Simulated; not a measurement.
# TaO2: properties of a relaxed candidate, part 3 of 4

Aim: for this structure of TaO2, compute bands, density of states and charges, tighten the relaxation, test it by its phonons and repeat the electronic structure at other levels of theory.

DFT PBE, scalar-relativistic, plane waves, PAW. Earlier steps stand in the parts before.

## (4) Phonons on a q mesh

Input file input.yaml:

```yaml
crystal:
  lattice:
    - [4.9880155007, 0.0, 0.0]
    - [0.0, 4.9880155007, 0.0]
    - [0.0, 0.0, 2.8899328015]
  atoms:
    - { symbol: Ta, position: [0.0, 0.0, 0.5] }
    - { symbol: Ta, position: [0.5, 0.5, 0.0] }
    - { symbol: O, position: [0.712868006, 0.287131994, 0.5] }
    - { symbol: O, position: [0.287131994, 0.712868006, 0.5] }
    - { symbol: O, position: [0.212868006, 0.212868006, 0.0] }
    - { symbol: O, position: [0.787131994, 0.787131994, 0.0] }
basis:
  ecutwfc: 420
kpoints:
  mp_grid: { grid: [8, 8, 16] }
hamiltonian:
  xc: pbe
scf:
  occupations: { method: fermi_dirac, width: 0.15 }
output:
  eigenvalues: true
phonons:
  method: dfpt
  eigenvectors: true
  qmesh: [2, 2, 4]
  temperatures: { t_max: 1000, t_step: 100 }
  qpath:
    path:
      - [[0.0, 0.0, 0.0], [0.0, 0.5, 0.0], [0.5, 0.5, 0.0], [0.0, 0.0, 0.0], [0.0, 0.0, 0.5], [0.0, 0.5, 0.5], [0.5, 0.5, 0.5], [0.0, 0.0, 0.5]]
      - [[0.0, 0.5, 0.0], [0.0, 0.5, 0.5]]
      - [[0.5, 0.5, 0.0], [0.5, 0.5, 0.5]]
    npoints: 8
```

Started as:

```
> dft run input.yaml --threads 1 --pin off --max-ram 2560MiB --backend cpu --events-out ev --progress --plain --runs-dir out
```

Standard output:

```text
Warning: phonons: the dynamical matrix that this run interpolates holds no multipole term above the dipole-dipole one, and a site of this crystal is no centre of inversion, so its interpolated transverse optical and acoustic branches and sound speeds can stay off near Gamma, and the density of states and the thermodynamics with them. What a run solves at a wave vector of phonons.qpoints, Gamma apart, where the deck admits one, is free of this, and under fd what a larger phonons.supercell samples
Warning: RAYON_NUM_THREADS=1 ignored (pool sized by the plan → 1); use --threads N
Engine: dft, aarch64-unknown-linux-gnu
Pseudopotentials: kind: paw
Pseudopotential: Ta, paw, valence charge 13, recommended cutoff 420 eV (normal), Ta.paw
Pseudopotential: O, paw, valence charge 6, recommended cutoff 420 eV (normal), O.paw
Functional definition: PBE
  parameter kappa = 0.804
  parameter beta = 0.06672455060314922
  exchange = pbe_x(kappa = kappa, mu = beta*pi^2/3)
  correlation = pbe_c(beta = beta)
Crystal: 6 atoms, lattice volume = 71.902 Å³
Basis set: ecut = 420 eV, 1413 PW (Γ), exchange–correlation on 72×72×40 points (8 copies of the dense FFT grid, shifted against one another)
Bands: 31, of which v1, the nominal top of the filled ones, is band 25 counted from 1 (24 counted from 0)
Symmetry: 16 space group operations
k-points: 135 of 1024
Non-local potential: Ta, projectors of the file, l = 0: 3, l = 1: 2, l = 2: 2, l = 3: 1
Non-local potential: O, projectors of the file, l = 0: 2, l = 1: 2, l = 2: 1
PAW form: soft (Blöchl's): semilocal exchange-correlation on the pseudo side does not see the compensation charge
PAW one-centre angular grid: Ta, 590 points (default); XC on 64 Gauss nodes
PAW one-centre angular grid: O, 110 points (default); XC on 64 Gauss nodes
Initial density: superposition of atomic densities (neutral atoms: chi_scale 0, normalization atom), corrected by the library's trained network
Initial wavefunctions: pseudopotential atomic-orbital guess
Functional: x = pbe(κ = 0.804, μ = 0.2195149727645171), c = pbe(β = 0.06672455060314922)
SCF iter   1: F=—  HF=-22139.849298 eV  |F-HF|=—  |Δ(HF+E_count)|=         —  Δρ=5.41e-3  dr2=1.29e-2  ethr=1.77e-3  ⟨swp⟩=5.1  Hψ=17635  notcnv=0
preconditioner: auto → LDOS  [metal: Δε(μ)=0.022 eV  Ē_g=11.284 eV  σ=0.150 eV  W_gap=0.04  n_scr=22 (ndim 8)  ℏωp=25.5 eV  f_vac=0.040  D(μ)=2.35/eV (n_scr^D=10)  β→1.0]
SCF iter   2: F=—  HF=-22139.847556 eV  |F-HF|=—  |Δ(HF+E_count)|=   1.74e-3  Δρ=1.93e-3  dr2=1.60e-3  ethr=2.59e-5  ⟨swp⟩=2.0  Hψ=8187  notcnv=0
SCF iter   3: F=—  HF=-22139.847269 eV  |F-HF|=—  |Δ(HF+E_count)|=   2.87e-4  Δρ=5.17e-4  dr2=1.33e-4  ethr=3.20e-6  ⟨swp⟩=2.0  Hψ=6480  notcnv=0
SCF iter   4: F=—  HF=-22139.847262 eV  |F-HF|=—  |Δ(HF+E_count)|=   7.04e-6  Δρ=1.43e-4  dr2=9.74e-6  ethr=2.67e-7  ⟨swp⟩=2.0  Hψ=6380  notcnv=0
SCF iter   5: F=—  HF=-22139.847262 eV  |F-HF|=—  |Δ(HF+E_count)|=   3.81e-8  Δρ=3.38e-5  dr2=3.65e-7  ethr=1.95e-8  ⟨swp⟩=2.0  Hψ=5955  notcnv=0
SCF iter   6: F=—  HF=-22139.847261 eV  |F-HF|=—  |Δ(HF+E_count)|=   1.33e-6  Δρ=8.59e-6  dr2=2.39e-8  ethr=7.30e-10  ⟨swp⟩=2.0  Hψ=7150  notcnv=0
SCF iter   7: F=—  HF=-22139.847261 eV  |F-HF|=—  |Δ(HF+E_count)|=   2.91e-8  Δρ=1.26e-6  dr2=4.68e-10  ethr=4.77e-11  ⟨swp⟩=2.2  Hψ=7126  notcnv=0
SCF iter   8: F=—  HF=-22139.847261 eV  |F-HF|=—  |Δ(HF+E_count)|=  7.02e-10  Δρ=1.93e-7  dr2=1.22e-11  ethr=1.00e-12  ⟨swp⟩=2.0  Hψ=7401  notcnv=0
SCF iter   9: F=-22139.847261 eV  HF=-22139.847261 eV  |F-HF|=3.64e-12  |Δ(HF+E_count)|=  7.28e-12  Δρ=2.47e-8  dr2=3.37e-13  ethr=1.00e-12  ⟨swp⟩=5.7  Hψ=17890  notcnv=0
SCF 1 converged in 9 iterations: F = -22139.847261 eV  dr2 = 3.37e-13
Initial density: read from a saved state, or passed on in memory by an earlier SCF of this step, an earlier step, the calling program or the single point that the run made first
iter 1 solved again at ethr=9.62e-9 eV; its pass at ethr=3.10e-3 eV (dr2=4.81e-6 eV) is discarded
SCF iter   1: F=—  HF=-22139.847261 eV  |F-HF|=—  |Δ(HF+E_count)|=         —  Δρ=2.48e-7  dr2=2.74e-11  ethr=9.62e-9  ⟨swp⟩=4.0  Hψ=31438  notcnv=0
eigensolver tolerance schedule: the retry pair's looser diagonalisation over-reported the residual by 175680.37 of it (diagonalisation noise at 1.20 of the residual, at the tolerance the schedule requests for it); recorded, not acted on — ethr = c·dr2/N_el stays at c = 1.0e-1
preconditioner: auto → LDOS  [metal: Δε(μ)=0.009 eV  Ē_g=11.262 eV  σ=0.150 eV  W_gap=0.01  n_scr=22 (ndim 8)  ℏωp=25.5 eV  f_vac=0.042  D(μ)=2.33/eV (n_scr^D=10)  β→1.0]
SCF iter   2: F=—  HF=-22139.847261 eV  |F-HF|=—  |Δ(HF+E_count)|=   1.11e-9  Δρ=2.88e-7  dr2=3.56e-11  ethr=1.00e-12  ⟨swp⟩=3.2  Hψ=9648  notcnv=0
SCF iter   3: F=-22139.847261 eV  HF=-22139.847261 eV  |F-HF|=1.09e-11  |Δ(HF+E_count)|=  1.82e-11  Δρ=1.26e-7  dr2=7.48e-12  ethr=1.00e-12  ⟨swp⟩=2.5  Hψ=10520  notcnv=0
SCF 2 converged in 3 iterations: F = -22139.847261 eV  dr2 = 7.48e-12
phonons: the bands overlap, so this run is a metal and interpolates without the dipole-dipole term. If the crystal is really an insulator or semiconductor, its LO-TO splitting is missing
NSCF: frozen V_eff on 135 k-points
WARN: eigensolver did not converge in 60 slots of this pass, the one above among them; of largest residual over every band (k=14): 1 band(s) unlocked (lowest unlocked band 30, counted from 0; max residual 4.68e-2 eV among the unlocked bands, 4.68e-2 eV over every band); of lowest unlocked band (k=0): band 30
NSCF: frozen V_eff on 306 k-points
DFPT response loops at q = (0, 0, 0) (fractional): preconditioner auto → Kerker (q_TF=auto, 2.568 Å⁻¹) (partly filled bands, converged f_vac=0.042); β = 1.00, the filter's whole step (`scf.mixing.beta` (0.50) is not read by the response loops under this deck's `scf.mixing.preconditioner`; to damp them name `kerker` or `kerker_dos`, under which they read `scf.mixing.beta`, and type it under 1.00, their step now; both keys bind the ground state too); Broyden in place of MSR1
NSCF: frozen V_eff on 1088 k-points
DFPT response loops at q = (0, 0, 0.25) (fractional): mixed as the last ones told, above
phonons.qmesh, q = [0.0000, 0.0000, 0.2500]: its response loops start from zero, take more passes and end by a threshold: the memory limit or budget leaves too little room for the subspace of the ground state's own states beside the solves, or none could be made (phonons.method)
NSCF: frozen V_eff on 612 k-points
DFPT response loops at q = (0, 0, -0.5) (fractional): mixed as the last ones told, above
NSCF: frozen V_eff on 612 k-points
DFPT response loops at q = (0, -0.5, 0) (fractional): mixed as the last ones told, above
NSCF: frozen V_eff on 1088 k-points
DFPT response loops at q = (0, -0.5, 0.25) (fractional): mixed as the last ones told, above
phonons.qmesh, q = [0.0000, -0.5000, 0.2500]: its response loops start from zero, take more passes and end by a threshold: the memory limit or budget leaves too little room for the subspace of the ground state's own states beside the solves, or none could be made (phonons.method)
```

Run time: 47 min. Hardware: 1 thread of Arm Neoverse V1, shared host.

It was stopped at the time limit.

## (5) Zone-centre modes

input.yaml, as its differences from that of step 4:

```diff
@@ -25,9 +25 @@
   eigenvectors: true
-  qmesh: [2, 2, 4]
-  temperatures: { t_max: 1000, t_step: 100 }
-  qpath:
-    path:
-      - [[0.0, 0.0, 0.0], [0.0, 0.5, 0.0], [0.5, 0.5, 0.0], [0.0, 0.0, 0.0], [0.0, 0.0, 0.5], [0.0, 0.5, 0.5], [0.5, 0.5, 0.5], [0.0, 0.0, 0.5]]
-      - [[0.0, 0.5, 0.0], [0.0, 0.5, 0.5]]
-      - [[0.5, 0.5, 0.0], [0.5, 0.5, 0.5]]
-    npoints: 8
```

Started as:

```
> dft run input.yaml --threads 1 --pin off --max-ram 2560MiB --backend cpu --events-out ev --progress --plain --runs-dir out
```

Standard output:

```text
Warning: RAYON_NUM_THREADS=1 ignored (pool sized by the plan → 1); use --threads N
zone centre: on kpoints.mp_grid the ground state, and the responses unless they are solved on pairs of k-points, stand on 306 of the mesh's 1024 k-points, reduced under 2 symmetry operations, with k and −k counted as one. Each operation leaves every solved displacement unchanged or reverses it
[... 9 set-up lines as earlier in the session ...]
Crystal: 6 atoms, lattice volume = 71.902 Å³
Basis set: ecut = 420 eV, 1413 PW (Γ), exchange–correlation on 72×72×40 points (8 copies of the dense FFT grid, shifted against one another)
Bands: 31, of which v1, the nominal top of the filled ones, is band 25 counted from 1 (24 counted from 0)
[... 1 set-up line as earlier in the session ...]
k-points: 306 of 1024 (irreducible under 2 space group operations, time reversal used)
[... 8 set-up lines as earlier in the session ...]
SCF iter   1: F=—  HF=-22139.849295 eV  |F-HF|=—  |Δ(HF+E_count)|=         —  Δρ=5.41e-3  dr2=1.29e-2  ethr=1.77e-3  ⟨swp⟩=5.2  Hψ=39970  notcnv=0
preconditioner: auto → LDOS  [metal: Δε(μ)=0.022 eV  Ē_g=11.284 eV  σ=0.150 eV  W_gap=0.04  n_scr=22 (ndim 8)  ℏωp=25.5 eV  f_vac=0.040  D(μ)=2.35/eV (n_scr^D=10)  β→1.0]
SCF iter   2: F=—  HF=-22139.847553 eV  |F-HF|=—  |Δ(HF+E_count)|=   1.74e-3  Δρ=1.92e-3  dr2=1.60e-3  ethr=2.59e-5  ⟨swp⟩=2.0  Hψ=18563  notcnv=0
SCF iter   3: F=—  HF=-22139.847267 eV  |F-HF|=—  |Δ(HF+E_count)|=   2.86e-4  Δρ=5.17e-4  dr2=1.34e-4  ethr=3.19e-6  ⟨swp⟩=2.0  Hψ=14712  notcnv=0
SCF iter   4: F=—  HF=-22139.847260 eV  |F-HF|=—  |Δ(HF+E_count)|=   7.59e-6  Δρ=1.43e-4  dr2=9.71e-6  ethr=2.67e-7  ⟨swp⟩=2.0  Hψ=14433  notcnv=0
SCF iter   5: F=—  HF=-22139.847260 eV  |F-HF|=—  |Δ(HF+E_count)|=   4.12e-7  Δρ=3.38e-5  dr2=3.64e-7  ethr=1.94e-8  ⟨swp⟩=2.0  Hψ=13526  notcnv=0
SCF iter   6: F=—  HF=-22139.847261 eV  |F-HF|=—  |Δ(HF+E_count)|=   6.32e-7  Δρ=8.58e-6  dr2=2.38e-8  ethr=7.28e-10  ⟨swp⟩=2.0  Hψ=16204  notcnv=0
SCF iter   7: F=—  HF=-22139.847261 eV  |F-HF|=—  |Δ(HF+E_count)|=   2.91e-8  Δρ=1.26e-6  dr2=4.70e-10  ethr=4.76e-11  ⟨swp⟩=2.2  Hψ=16248  notcnv=0
SCF iter   8: F=—  HF=-22139.847261 eV  |F-HF|=—  |Δ(HF+E_count)|=  7.09e-10  Δρ=1.94e-7  dr2=1.23e-11  ethr=1.00e-12  ⟨swp⟩=2.0  Hψ=16815  notcnv=0
SCF iter   9: F=-22139.847261 eV  HF=-22139.847261 eV  |F-HF|=3.64e-12  |Δ(HF+E_count)|=  7.28e-12  Δρ=2.48e-8  dr2=3.39e-13  ethr=1.00e-12  ⟨swp⟩=5.7  Hψ=40578  notcnv=0
SCF 1 converged in 9 iterations: F = -22139.847261 eV  dr2 = 3.39e-13
DFPT response loops at Γ: preconditioner auto → Kerker (q_TF=auto, 2.568 Å⁻¹) (partly filled bands, converged f_vac=0.042); β = 1.00, the filter's whole step (`scf.mixing.beta` (0.50) is not read by the response loops under this deck's `scf.mixing.preconditioner`; to damp them name `kerker` or `kerker_dos`, under which they read `scf.mixing.beta`, and type it under 1.00, their step now; both keys bind the ground state too); Broyden in place of MSR1
the response loops of the zone centre start from zero, take more passes and end by a threshold: the memory limit or budget leaves too little room for the subspace of the ground state's own states beside the solves, or none could be made (phonons.method)
SCF converged after 9 iterations
Free energy (F): -22139.847261 eV
Harris-Foulkes:  -22139.847261 eV  (|F-HF|=3.64e-12)
Internal energy: -22139.676171 eV  (E = F + TS)
E sigma→0 (E₀):  -22139.761716 eV
Entropy (-TS):   -0.171090 eV (-28.515 meV/atom)
Fermi energy:    13.415652 eV
--- Per-component energies (eV) ---
  E_band       = -350.372973
  E_kinetic    = 1431.420042
  E_local      = -2872.467220  (includes V_loc(G=0)·N_el)
  E_nonlocal   = 219.923831
  E_hartree    = 1011.328210
  E_xc         = -730.533242
  E_vxc        = -782.658575  (∫ρ·V_xc dr)
  E_paw        = -17426.086796  (= ΣΔE_a)
  E_vpaw       = -369.257864  (= ΣTr[D̂ρ^β])
  E_aug_tail   = 0.010418  (compensation charges beyond the density's cutoff)
  E_ewald      = -3773.271414
  E_smearing   = -0.171090  (= −TS)
  E_closure    = 0.000000  (closes the sum)
  Σ components = -22139.847261   (vs F -22139.847261, Δ=0.00e0)
--- Band table (eV; the first three rows and the last of 306) ---
  k-point 0: bands = ["-56.3094", "-56.3047", "-23.0748", "-23.0748", "-22.7922", "-22.7922", "-22.4737", "-22.4459", "-7.7586", "-6.8938", "-5.9379", "-5.9379", "4.0380", "4.5878", "5.3443", "7.2530", "7.2530", "7.7756", "7.7756", "8.9297", "9.4218", "9.4218", "9.6513", "10.1746", "11.7526", "12.1237", "13.8778", "15.0564", "15.0564", "16.2171", "17.2981"]
  k-point 1: bands = ["-56.3076", "-56.3029", "-23.0705", "-23.0705", "-22.7869", "-22.7869", "-22.5080", "-22.4812", "-7.7125", "-6.8623", "-5.9596", "-5.9596", "4.1267", "4.6535", "5.3927", "7.0242", "7.0242", "7.9910", "7.9910", "8.7364", "9.3676", "9.3676", "9.4478", "10.1608", "11.9138", "12.2693", "13.8645", "14.9703", "14.9703", "16.4041", "17.3920"]
  k-point 2: bands = ["-56.3023", "-56.2980", "-23.0584", "-23.0584", "-22.7715", "-22.7715", "-22.6047", "-22.5803", "-7.5807", "-6.7740", "-6.0216", "-6.0216", "4.3802", "4.8378", "5.5373", "6.6809", "6.6809", "8.2567", "8.2969", "8.2969", "8.9419", "9.1989", "9.1989", "10.1108", "12.3323", "12.6659", "13.8348", "14.7891", "14.7891", "16.9034", "17.2337"]
  k-point 305: bands = ["-56.2599", "-56.2599", "-23.3122", "-23.3122", "-22.9681", "-22.9681", "-22.6421", "-22.6421", "-6.5767", "-6.5767", "-6.2496", "-6.2496", "5.6355", "5.6355", "5.8126", "5.8126", "6.6243", "6.6243", "6.8631", "6.8631", "8.7940", "8.7940", "9.5156", "9.5156", "14.0874", "14.0874", "14.4641", "14.4641", "17.4063", "17.4063", "19.4325"]
--- Phonons (Γ-DFPT): 4 representative perturbations + reference, on 306 of 1024 k-points (Σ response iterations 34) ---
  k mesh reduced under 2 symmetry operations, with k and −k counted as one. Each operation leaves every solved displacement unchanged or reverses it
  ASR residual: 1.732e-3 → 0.000e0 eV/Å²; symmetrization residual: 4.657e-6 eV/Å²
  ASR residual per site (eV/Å²): 1.73e-3 1.73e-3 1.82e-4 1.82e-4 1.82e-4 1.82e-4
  Γ frequencies (cm⁻¹): 0.00 0.00 0.00 95.33 129.86 223.13 223.13 235.77 257.49 257.49 373.23 401.22 434.66 434.66 551.54 564.98 564.98 647.92
  non-analytic LO–TO correction: not included (Born effective charges unavailable; polar crystals: no LO–TO splitting at Γ)
```

Run time: 11 min. Hardware: 1 thread of Arm Neoverse V1, shared host; peak memory 1.9 GiB.

Optical levels at the zone centre, without the three acoustic modes (i: imaginary):

```
cm⁻¹  modes
  95      1
 130      1
 223      2
 236      1
 257      2
 373      1
 401      1
 435      2
 552      1
 565      2
 648      1
```

Displacements in the lowest optical mode (95 cm⁻¹), eigenvector over the root of the mass, scaled so that the longest move is 1.

```
atom     x     y      z
 Ta1  0.00  0.00  -1.00
 Ta2  0.00  0.00   1.00
  O3  0.00  0.00   0.68
  O4  0.00  0.00   0.68
  O5  0.00  0.00  -0.68
  O6  0.00  0.00  -0.68
```

Displacements in the highest mode (648 cm⁻¹), eigenvector over the root of the mass, scaled so that the longest move is 1.

```
atom      x      y     z
 Ta1   0.00   0.00  0.00
 Ta2   0.00   0.00  0.00
  O3   0.71  -0.71  0.00
  O4  -0.71   0.71  0.00
  O5  -0.71  -0.71  0.00
  O6   0.71   0.71  0.00
```

(Continued in part 4 of 4.)
